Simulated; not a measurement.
# BaW2F: one candidate of a structure search

The task: take a trial cell of BaW2F to zero force and stress.

Method: DFT PBE, scalar-relativistic, plane waves, PAW.

1 further run of the same task is left out (set aside as unsound or not needed).

**1. The structure to begin with**

Symmetry: P2, No. 3, monoclinic system. Conventional cell: a = 3.587 Å, b = 3.528 Å, c = 7.346 Å, α = 90.00°, β = 91.07°, γ = 90.00°. Ba (site symmetry 2) is surrounded by 8 W at 3.03 to 3.23 Å. Around W (site symmetry 1) lie 4 F at 2.82 to 3.43 Å and 4 Ba at 3.03 to 3.23 Å. F (site symmetry 2) is surrounded by 4 W at 2.82 to 2.91 Å.

Structure file:

```cif
data_structure
_symmetry_space_group_name_H-M 'P 1'
_symmetry_Int_Tables_number 1
_cell_length_a 3.5869
_cell_length_b 3.5284
_cell_length_c 7.3463
_cell_angle_alpha 90.000
_cell_angle_beta 91.070
_cell_angle_gamma 90.000
_cell_volume 92.96
loop_
_atom_site_label
_atom_site_type_symbol
_atom_site_fract_x
_atom_site_fract_y
_atom_site_fract_z
_atom_site_occupancy
Ba1 Ba 0.00000 0.06915 0.50000 1
W1 W 0.51178 0.52114 0.75231 1
W2 W 0.48822 0.52114 0.24769 1
F1 F 0.00000 0.88856 0.00000 1
```

The cell is invented: PrGdZn2 type (P4/mmm) distorted into a subgroup (P2, No. 3). The dimensions are guesses.

**2. Probe: one point on a coarse mesh**

The input, input.yaml:

```yaml
crystal:
  lattice:
    - [3.58693245, 0.0, 0.0]
    - [0.0, 3.52842943, 0.0]
    - [-0.13717766, 0.0, 7.3450129]
  atoms:
    - { symbol: Ba, position: [0.0, 0.06914842, 0.5] }
    - { symbol: W, position: [0.5117821, 0.52114466, 0.75231068] }
    - { symbol: W, position: [0.4882179, 0.52114466, 0.24768932] }
    - { symbol: F, position: [0.0, 0.88856226, 0.0] }
basis:
  ecutwfc: 420
kpoints:
  mp_grid: { grid: [6, 6, 4] }
hamiltonian:
  xc: pbe
scf:
  occupations: { method: gaussian, width: 0.1 }
  lower_state_search: "off"
output:
  forces: true
  stress: true
  eigenvalues: true
```

Run with:

```
$ dft run input.yaml --threads 1 --pin off --max-ram 2560MiB --backend cpu --events-out ev --progress --plain --runs-dir out
```

Log, cut to the lines that bear on the results:

```text
[...]
SCF converged after 8 iterations
Free energy (F): -27516.141216 eV
[...]
E sigma→0 (E₀):  -27516.118993 eV
Entropy (-TS):   -0.044446 eV (-11.112 meV/atom)
Fermi energy:    11.334394 eV
[...]
--- Forces (eV/Å), atoms counted from 1 ---
  atom   1  Ba    -0.00000000    -0.91785063     0.00000000
  atom   2  W      0.08437810     0.86371535     1.21228089
  atom   3  W     -0.08437810     0.86371535    -1.21228089
  atom   4  F     -0.00000000    -0.80972263     0.00000000
[...]
--- Stress (GPa, compression-positive) ---
       -7.610458      -0.000000      -0.799338
       -0.000000      -7.833738      -0.000000
       -0.799338      -0.000000     -12.839183
  P = ⅓ Tr σ = -9.4278 GPa (-94.278 kbar)
--- Band table (eV; the first three rows and the last of 56) ---
  k-point 0: bands = ["-63.1822", "-63.1814", "-27.4285", "-27.3980", "-27.3475", "-27.3453", "-27.2840", "-27.2710", "-15.4553", "-11.1434", "-1.2938", "-0.1929", "-0.0640", "6.5804", "7.1836", "7.2958", "7.4977", "8.7661", "8.9778", "9.5084", "10.3573", "11.4036", "11.7091", "11.7356", [...]
[...]
```

Wall time 24 s (1 thread of Intel Xeon at 2.50GHz (Skylake/Cascade Lake), shared host); peak memory 0.41 GiB.

From the probe: pressure -9.4 GPa, largest force 1.49 eV/Å, gap on this mesh none (metal). A guess like this is first relaxed loosely on the coarse mesh.

(Part 1 of 3 ends here.)
